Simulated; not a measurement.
# GeB2I3: a trial structure relaxed

The task: take a trial cell of GeB2I3 to zero force and stress.

Program: an electronic-structure code. Level of theory: DFT PBE, scalar-relativistic, plane waves, PAW. These are calculated values, not measurements.

## 1. The structure to begin with

It takes space group P4/mmm (No. 123, tetragonal). Conventional cell: a = 3.779 Å, b = 3.779 Å, c = 11.442 Å, α = 90.00°, β = 90.00°, γ = 90.00°. Ge (site symmetry 4/mmm) has 8 I at 3.25 Å and 2 B at 3.72 Å as nearest neighbours. B (site symmetry 4mm) is surrounded by 8 I at 3.26 to 3.34 Å and 1 Ge at 3.72 Å. Around I (site symmetry 4mm) lie 4 Ge at 3.25 Å and 4 B at 3.26 Å. I (site symmetry 4/mmm) has 8 B at 3.34 Å and 6 I at 3.78 to 3.88 Å as nearest neighbours.

As a file:

```
CELL_PARAMETERS angstrom
3.77928 0.00000 0.00000
0.00000 3.77928 0.00000
0.00000 0.00000 11.44227
ATOMIC_POSITIONS crystal
Ge 0.50000 0.50000 0.00000
B 0.50000 0.50000 0.32482
B 0.50000 0.50000 0.67518
I 0.00000 0.00000 0.83907
I 0.00000 0.00000 0.16093
I 0.00000 0.00000 0.50000
```

A structure generator made this guess: species swapped into a database cell of Li3Tl2Cd (P4/mmm, No. 123), with I on the Li sites, B on the Tl sites and Ge on the Cd sites. The dimensions are guesses.

## 2. A first look at the guess

input.yaml

```yaml
crystal:
  lattice:
    - [3.77927514, 0.0, 0.0]
    - [0.0, 3.77927514, 0.0]
    - [0.0, 0.0, 11.44226685]
  atoms:
    - { symbol: Ge, position: [0.5, 0.5, 0.0] }
    - { symbol: B, position: [0.5, 0.5, 0.32482469] }
    - { symbol: B, position: [0.5, 0.5, 0.67517531] }
    - { symbol: I, position: [0.0, 0.0, 0.83906811] }
    - { symbol: I, position: [0.0, 0.0, 0.16093189] }
    - { symbol: I, position: [0.0, 0.0, 0.5] }
basis:
  ecutwfc: 420
kpoints:
  mp_grid: { grid: [4, 4, 2] }
hamiltonian:
  xc: pbe
scf:
  occupations: { method: gaussian, width: 0.1 }
  lower_state_search: "off"
output:
  forces: true
  stress: true
  eigenvalues: true
```

Launch:

```console
> dft run input.yaml --threads 1 --pin off --max-ram 2560MiB --backend cpu --events-out ev --progress --plain --runs-dir out
```

Output, cut to the lines that bear on the results:

```text
[...]
SCF converged after 9 iterations
Free energy (F): -27136.608701 eV
[...]
E sigma→0 (E₀):  -27136.599024 eV
Entropy (-TS):   -0.019354 eV (-3.226 meV/atom)
Fermi energy:    7.013516 eV
[...]
--- Forces (eV/Å), atoms counted from 1 ---
  atom   1  Ge     0.00000000     0.00000000     0.00000000
  atom   2  B      0.00000000     0.00000000     0.33756189
  atom   3  B      0.00000000     0.00000000    -0.33756189
  atom   4  I      0.00000000     0.00000000    -0.30681077
  atom   5  I      0.00000000     0.00000000     0.30681077
  atom   6  I     -0.00000000     0.00000000     0.00000000
[...]
--- Stress (GPa, compression-positive) ---
       -0.843274       0.000000       0.000000
        0.000000      -0.843274       0.000000
        0.000000       0.000000      -2.621025
  P = ⅓ Tr σ = -1.4359 GPa (-14.359 kbar)
--- Band table (eV; the first three rows and the last of 12) ---
[...]
```

Wall time 4.8 s (1 thread of Arm Neoverse V2, shared host); peak memory 0.41 GiB.

Read-out: pressure -1.4 GPa, largest force 0.34 eV/Å, gap on this mesh none (metal). The relaxation goes to the converged mesh at once.

(Continued in part 2 of 3.)
